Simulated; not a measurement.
# C3H12AlNO: single points with varied inputs

How do the results and run time of C3H12AlNO respond when the settings are drawn wide?

Method: the settings change from run to run; program: unnamed code, Gaussian basis.

1 further run of the same task is left out (it didn't finish).

## 1. The molecule

An earlier PBE0-D4 in a triple-zeta def2 set relaxation fixed the geometry.

18 atoms, charge 0, spin multiplicity 1.

Atoms are counted from 1 here; the program's logs count them from 0.

Bond lengths: C1–N2 1.466 Å, C1–H7 1.090 Å, C1–H8 1.092 Å, C1–H9 1.090 Å, N2–Al3 2.037 Å, N2–H10 1.016 Å, N2–H11 1.016 Å, Al3–C4 1.974 Å, Al3–C5 1.974 Å, Al3–O6 1.741 Å, C4–H12 1.096 Å, C4–H13 1.096 Å, C4–H14 1.096 Å, C5–H15 1.096 Å, C5–H16 1.096 Å, C5–H17 1.096 Å, O6–H18 0.954 Å. Angles: N2–C1–H7 108.9°, N2–C1–H8 112.5°, N2–C1–H9 108.9°, H7–C1–H8 109.1°, H7–C1–H9 108.1°, H8–C1–H9 109.1°, C1–N2–Al3 117.7°, C1–N2–H10 111.2°, C1–N2–H11 111.2°, Al3–N2–H10 105.1°, Al3–N2–H11 105.2°, H10–N2–H11 105.7°, N2–Al3–C4 103.6°, N2–Al3–C5 103.6°, N2–Al3–O6 90.3°, C4–Al3–C5 117.6°, C4–Al3–O6 117.4°, C5–Al3–O6 117.4° and more.

## 2. B97M-V/aug-pcseg-2

Set apart from the defaults: charge +1, multiplicity 2.

Contents of in.yaml:

```yaml
crystal:
  periodic: [false, false, false]
  atoms:
    - {symbol: C, position_ang: [0.974038, -0.229092, -1.899549]}
    - {symbol: N, position_ang: [1.189335, 0.470981, -0.629211]}
    - {symbol: Al, position_ang: [-0.213729, 0.237695, 0.829217]}
    - {symbol: C, position_ang: [-0.160580, -1.696999, 1.219792]}
    - {symbol: C, position_ang: [-1.858922, 0.961002, 0.011509]}
    - {symbol: O, position_ang: [0.689447, 1.292762, 1.879773]}
    - {symbol: H, position_ang: [0.026975, 0.098327, -2.327450]}
    - {symbol: H, position_ang: [1.774911, -0.044750, -2.618798]}
    - {symbol: H, position_ang: [0.906673, -1.299340, -1.706378]}
    - {symbol: H, position_ang: [1.259847, 1.474539, -0.770687]}
    - {symbol: H, position_ang: [2.067370, 0.191942, -0.201133]}
    - {symbol: H, position_ang: [-0.550741, -2.308691, 0.398067]}
    - {symbol: H, position_ang: [-0.776155, -1.937717, 2.094150]}
    - {symbol: H, position_ang: [0.848848, -2.058126, 1.447992]}
    - {symbol: H, position_ang: [-2.666103, 1.029763, 0.749834]}
    - {symbol: H, position_ang: [-2.244109, 0.332265, -0.799601]}
    - {symbol: H, position_ang: [-1.726040, 1.971944, -0.390755]}
    - {symbol: H, position_ang: [0.421537, 1.524596, 2.765029]}
basis:
  gaussian: {orbitals: aug-pcseg-2}
total_charge: 1
magnetization: {spin_polarized: true, initial_magnetization: 1}
hamiltonian: {xc: {name: B97M-V}}
output: {forces: true}
```

Started as:

```console
> dft run in.yaml --threads 4 --pin off --events-out ev --progress --plain --max-ram 11315MiB
```

Log (excerpt; [...] marks lines left out):

```text
Functional definition: B97M-V
  name "B97M-V"
  cite "Mardirossian & Head-Gordon, J. Chem. Phys. 142, 074111 (2015) doi:10.1063/1.4907719"
  cite "Becke, J. Chem. Phys. 107, 8554 (1997) doi:10.1063/1.475007"
  cite "Vydrov & Van Voorhis, J. Chem. Phys. 133, 244103 (2010) doi:10.1063/1.3521275"
  # Of w^i u^j: cxij and so on, Table III.
[...]
  gx(w, u) = cx00 + cx01*u + cx02*u^2 + (cx10 + cx11*u)*w
  gss(w, u) = css00 + css02*u^2 + css10*w + (css32*w^3 + css42*w^4)*u^2
  gos(w, u) = cos00 + cos01*u + cos03*u^3 + cos10*w + cos32*w^3*u^2
[...]
      + integral(e_c_pw_mod_opposite_spin*gos(b97_w_opposite, b97_u_opposite)) + vv10(b, c)
2043 factors; their error is unknown
[...]
mean field -13435.83766878 eV, -493.7579271900 hartree, gradient 6.4e-5 eV, S^2 0.755258; 3 other end points of the search recorded, 0 dependent functions left out
[...]
reference -13435.83777685 eV, -493.7579311612 hartree; 29, 28 occupied and 527, 528 virtual orbitals, 2043 factors
Total energy: -13435.83777685 eV, -493.7579311612 hartree
Atom 0 at     0.974038    -0.229092    -1.899549 Å, force    -0.052498    -0.264043    -0.518492 eV/Å
Atom 1 at     1.189335     0.470981    -0.629211 Å, force    -0.339470     0.144497     0.805708 eV/Å
Atom 2 at    -0.213729     0.237695     0.829217 Å, force     1.552614     0.784350    -0.457498 eV/Å
Atom 3 at    -0.160580    -1.696999     1.219792 Å, force    -0.362400    -1.947290     0.583880 eV/Å
Atom 4 at    -1.858922     0.961002     0.011509 Å, force    -1.929899     0.507105    -0.530565 eV/Å
Atom 5 at     0.689447     1.292762     1.879773 Å, force    -0.597453    -0.485877    -0.229500 eV/Å
Atom 6 at     0.026975     0.098327    -2.327450 Å, force     0.247896    -0.062000     0.046902 eV/Å
Atom 7 at     1.774911    -0.044750    -2.618798 Å, force    -0.254744    -0.051919     0.243179 eV/Å
Atom 8 at     0.906673    -1.299340    -1.706378 Å, force     0.058782     0.237791    -0.085881 eV/Å
Atom 9 at     1.259847     1.474539    -0.770687 Å, force     0.173665    -0.193573    -0.087510 eV/Å
Atom 10 at     2.067370     0.191942    -0.201133 Å, force    -0.034906     0.137826    -0.234004 eV/Å
Atom 11 at    -0.550741    -2.308691     0.398067 Å, force     0.022208     0.569310    -0.045060 eV/Å
Atom 12 at    -0.776155    -1.937717     2.094150 Å, force     0.040542     0.431470    -0.175358 eV/Å
Atom 13 at     0.848848    -2.058126     1.447992 Å, force    -0.042027     0.649310    -0.155245 eV/Å
Atom 14 at    -2.666103     1.029763     0.749834 Å, force     0.424413    -0.170742     0.097882 eV/Å
Atom 15 at    -2.244109     0.332265    -0.799601 Å, force     0.477240    -0.142708     0.278498 eV/Å
Atom 16 at    -1.726040     1.971944    -0.390755 Å, force     0.549352    -0.275924     0.264937 eV/Å
Atom 17 at     0.421537     1.524596     2.765029 Å, force     0.066684     0.132417     0.198127 eV/Å
Dipole moment:    -0.013771    -0.077117    -0.147294 e Å
```

It took 3.7 min on 4 threads of Arm Neoverse V1, shared host; peak memory 5.5 GiB.

Largest force 2.065 eV/Å, ⟨S²⟩ 0.755.

## 3. SPW92/cc-pVTZ

Set apart from the defaults: multiplicity 3.

in.yaml, as its differences from that of step 2:

```diff
@@ -22,6 +22,4 @@
 basis:
-  gaussian: {orbitals: aug-pcseg-2}
-total_charge: 1
-magnetization: {spin_polarized: true, initial_magnetization: 1}
-hamiltonian: {xc: {name: B97M-V}}
-output: {forces: true}
+  gaussian: {orbitals: cc-pVTZ}
+magnetization: {spin_polarized: true, initial_magnetization: 2}
+hamiltonian: {xc: {name: SPW92}}
```

The command is unchanged.

Log:

```text
Functional definition: SPW92
  name "SPW92"
  cite "Dirac, Proc. Camb. Phil. Soc. 26, 376 (1930) doi:10.1017/S0305004100016108"
  cite "Slater, Phys. Rev. 81, 385 (1951) doi:10.1103/PhysRev.81.385"
  cite "Perdew & Wang, Phys. Rev. B 45, 13244 (1992) doi:10.1103/PhysRevB.45.13244"
  exchange = slater_x
  correlation = pw_c
1827 factors; their error is unknown
mean field evaluation 1: about -13323.4448 eV, gradient 8.4e1 eV
mean field evaluation 2: about -13257.1146 eV, gradient 1.4e2 eV
mean field evaluation 4: about -13344.5349 eV, gradient 3.5e1 eV
mean field evaluation 8: about -13353.6445 eV, gradient 3.7e0 eV
mean field evaluation 16: about -13353.7562 eV, gradient 4.8e-2 eV
mean field evaluation 32: about -13352.1813 eV, gradient 7.8e0 eV
mean field evaluation 64: about -13353.2844 eV, gradient 4.5e-4 eV
mean field -13353.75616541 eV, -490.7414875778 hartree, gradient 2.3e-5 eV, S^2 2.001911; 4 other end points of the search recorded, 0 dependent functions left out
reference -13353.75621368 eV, -490.7414893519 hartree; 30, 28 occupied and 322, 324 virtual orbitals, 1827 factors
Total energy: -13353.75621368 eV, -490.7414893519 hartree
```

Wall time 16 s (4 threads of Arm Neoverse V1, shared host); peak memory 0.93 GiB.

⟨S²⟩ 2.002.

## 4. r2SCAN/pcseg-2

Set apart from the defaults: atoms shaken by 0.03 Å.

Contents of in.yaml:

```yaml
crystal:
  periodic: [false, false, false]
  atoms:
    - {symbol: C, position_ang: [0.922812, -0.266979, -1.870009]}
    - {symbol: N, position_ang: [1.174932, 0.489533, -0.636393]}
    - {symbol: Al, position_ang: [-0.241910, 0.267009, 0.829282]}
    - {symbol: C, position_ang: [-0.173233, -1.717423, 1.189769]}
    - {symbol: C, position_ang: [-1.862627, 0.943355, -0.021526]}
    - {symbol: O, position_ang: [0.635755, 1.232741, 1.818761]}
    - {symbol: H, position_ang: [0.018451, 0.058636, -2.296679]}
    - {symbol: H, position_ang: [1.799268, -0.071547, -2.621307]}
    - {symbol: H, position_ang: [0.896568, -1.298021, -1.730822]}
    - {symbol: H, position_ang: [1.199673, 1.426485, -0.687556]}
    - {symbol: H, position_ang: [2.050358, 0.188347, -0.230014]}
    - {symbol: H, position_ang: [-0.530816, -2.253668, 0.361551]}
    - {symbol: H, position_ang: [-0.853158, -1.892629, 2.058610]}
    - {symbol: H, position_ang: [0.856701, -2.088923, 1.470412]}
    - {symbol: H, position_ang: [-2.762294, 1.057297, 0.736568]}
    - {symbol: H, position_ang: [-2.224577, 0.336037, -0.760733]}
    - {symbol: H, position_ang: [-1.717425, 1.986180, -0.414128]}
    - {symbol: H, position_ang: [0.444948, 1.578374, 2.724553]}
basis:
  gaussian: {orbitals: pcseg-2}
hamiltonian: {xc: {name: r2SCAN}}
```

Launched as before.

Log:

```text
Functional definition: r2SCAN
  name "r2SCAN"
  cite "Furness, Kaplan, Ning, Perdew & Sun, J. Phys. Chem. Lett. 11, 8208 (2020) doi:10.1021/acs.jpclett.0c02405"
  cite "Furness, Kaplan, Ning, Perdew & Sun, J. Phys. Chem. Lett. 11, 9248 (2020) doi:10.1021/acs.jpclett.0c03077"
  parent r2scan
  parameter k0 = 0.174
  parameter k1 = 0.065
  parameter a1 = 4.9479
  exchange = r2scan_x(k0 = k0, k1 = k1, a1 = a1)
  correlation = r2scan_c
1670 factors; their error is unknown
mean field evaluation 1: about -13412.4612 eV, gradient 1.2e2 eV
mean field evaluation 2: about -13366.8853 eV, gradient 1.8e2 eV
mean field evaluation 4: about -13441.0698 eV, gradient 1.4e1 eV
mean field evaluation 8: about -13441.4859 eV, gradient 3.6e-1 eV
mean field evaluation 16: about -13441.4050 eV, gradient 1.6e-3 eV
mean field -13441.40495839 eV, -493.9625213093 hartree, gradient 3.9e-5 eV, S^2 0.000000; 0 other end points of the search recorded, 0 dependent functions left out
reference -13441.40498039 eV, -493.9625221179 hartree; 29, 29 occupied and 323, 323 virtual orbitals, 1670 factors
Total energy: -13441.40498039 eV, -493.9625221179 hartree
```

Run time: 7.5 s. Hardware: 4 threads of Arm Neoverse V1, shared host; peak memory 0.59 GiB.

## 5. PBE0-DH/cc-pVTZ

Options: charge -1, multiplicity 2, density fitting with cc-pVTZ-jkfit.

Contents of in.yaml:

```yaml
crystal:
  periodic: [false, false, false]
  atoms:
    - {symbol: C, position_ang: [0.974038, -0.229092, -1.899549]}
    - {symbol: N, position_ang: [1.189335, 0.470981, -0.629211]}
    - {symbol: Al, position_ang: [-0.213729, 0.237695, 0.829217]}
    - {symbol: C, position_ang: [-0.160580, -1.696999, 1.219792]}
    - {symbol: C, position_ang: [-1.858922, 0.961002, 0.011509]}
    - {symbol: O, position_ang: [0.689447, 1.292762, 1.879773]}
    - {symbol: H, position_ang: [0.026975, 0.098327, -2.327450]}
    - {symbol: H, position_ang: [1.774911, -0.044750, -2.618798]}
    - {symbol: H, position_ang: [0.906673, -1.299340, -1.706378]}
    - {symbol: H, position_ang: [1.259847, 1.474539, -0.770687]}
    - {symbol: H, position_ang: [2.067370, 0.191942, -0.201133]}
    - {symbol: H, position_ang: [-0.550741, -2.308691, 0.398067]}
    - {symbol: H, position_ang: [-0.776155, -1.937717, 2.094150]}
    - {symbol: H, position_ang: [0.848848, -2.058126, 1.447992]}
    - {symbol: H, position_ang: [-2.666103, 1.029763, 0.749834]}
    - {symbol: H, position_ang: [-2.244109, 0.332265, -0.799601]}
    - {symbol: H, position_ang: [-1.726040, 1.971944, -0.390755]}
    - {symbol: H, position_ang: [0.421537, 1.524596, 2.765029]}
basis:
  gaussian: {orbitals: cc-pVTZ, fitting: {mean_field: cc-pVTZ-jkfit}}
total_charge: -1
magnetization: {spin_polarized: true, initial_magnetization: 1}
hamiltonian: {xc: {name: PBE0-DH}}
output: {forces: true}
```

Launched as before.

Log (excerpt; [...] marks lines left out):

```text
Functional definition: PBE0-DH
  name "PBE0-DH"
  cite "Brémond & Adamo, J. Chem. Phys. 135, 024106 (2011) doi:10.1063/1.3604569"
  cite "Perdew, Burke & Ernzerhof, Phys. Rev. Lett. 77, 3865 (1996) doi:10.1103/PhysRevLett.77.3865"
[...]
876 factors; integrals over basis functions are off by at most 7.0e-1 eV
[...]
mean field -13428.56901863 eV, -493.4908092238 hartree, gradient 9.6e-6 eV, S^2 0.750981; 5 other end points of the search recorded, 0 dependent functions left out
10 core orbitals not correlated: weight in the atoms' cores, before any rotation towards them, 1.000 or more for the frozen orbitals, at most 0.000 for the correlated occupied ones
reference -13428.56904869 eV, -493.4908103282 hartree; 20, 19 occupied and 322, 323 virtual orbitals, 876 factors
second order -37.46816525 eV of doubles, -0.00000000 eV of singles
[...]
Atom 8 at     0.906673    -1.299340    -1.706378 Å, force     0.111320    -0.032876     0.046532 eV/Å
Atom 9 at     1.259847     1.474539    -0.770687 Å, force     0.130442     0.585368    -0.431072 eV/Å
Atom 10 at     2.067370     0.191942    -0.201133 Å, force     0.687686    -0.289550    -0.038789 eV/Å
Atom 11 at    -0.550741    -2.308691     0.398067 Å, force     0.058993     0.065942    -0.009709 eV/Å
Atom 12 at    -0.776155    -1.937717     2.094150 Å, force    -0.079869    -0.072548     0.113811 eV/Å
Atom 13 at     0.848848    -2.058126     1.447992 Å, force    -0.050503     0.119407    -0.124791 eV/Å
Atom 14 at    -2.666103     1.029763     0.749834 Å, force    -0.136805     0.018090     0.071678 eV/Å
Atom 15 at    -2.244109     0.332265    -0.799601 Å, force     0.083358     0.025037     0.008973 eV/Å
Atom 16 at    -1.726040     1.971944    -0.390755 Å, force     0.113879    -0.138397    -0.005208 eV/Å
Atom 17 at     0.421537     1.524596     2.765029 Å, force    -0.019737    -0.098177    -0.187038 eV/Å
Dipole moment:    -0.356915    -0.117690     0.227475 e Å
```

Wall time 62 s (4 threads of Arm Neoverse V1, shared host); peak memory 1.6 GiB.

Largest force 1.202 eV/Å, ⟨S²⟩ 0.751.

## 6. LC-wPBE/STO-3G

Options: unrestricted orbitals, relativity set to scalar.

in.yaml, as its differences from that of step 5:

```diff
@@ -22,6 +22,4 @@
 basis:
-  gaussian: {orbitals: cc-pVTZ, fitting: {mean_field: cc-pVTZ-jkfit}}
-total_charge: -1
-magnetization: {spin_polarized: true, initial_magnetization: 1}
-hamiltonian: {xc: {name: PBE0-DH}}
-output: {forces: true}
+  gaussian: {orbitals: STO-3G}
+magnetization: {spin_polarized: true, initial_magnetization: 0}
+hamiltonian: {xc: {name: LC-wPBE}, pseudopotentials: {relativity: scalar}}
```

The command is unchanged.

Log (excerpt; [...] marks lines left out):

```text
Functional definition: LC-wPBE
  name "LC-wPBE"
  cite "Vydrov & Scuseria, J. Chem. Phys. 125, 234109 (2006) doi:10.1063/1.2409292"
  cite "Heyd & Scuseria, J. Chem. Phys. 120, 7274 (2004) doi:10.1063/1.1668634"
  cite "Ernzerhof & Perdew, J. Chem. Phys. 109, 3313 (1998) doi:10.1063/1.476928"
  cite "Perdew, Burke & Ernzerhof, Phys. Rev. Lett. 77, 3865 (1996) doi:10.1103/PhysRevLett.77.3865"
  parent pbe
[...]
614 factors; integrals over basis functions are off by at most 7.1e-5 eV
290 factors; integrals over basis functions are off by at most 2.7e-6 eV
[...]
mean field -13281.92479641 eV, -488.1017334562 hartree, gradient 2.6e-5 eV, S^2 0.000000; 0 other end points of the search recorded, 0 dependent functions left out
reference -13281.92479642 eV, -488.1017334564 hartree; 29, 29 occupied and 17, 17 virtual orbitals, 614 factors
Total energy: -13281.92479642 eV, -488.1017334564 hartree
Relativity: scalar
```

Wall time 1.4 s (4 threads of Arm Neoverse V1, shared host).

⟨S²⟩ 0.000.

(Part 1 of 2 ends here.)
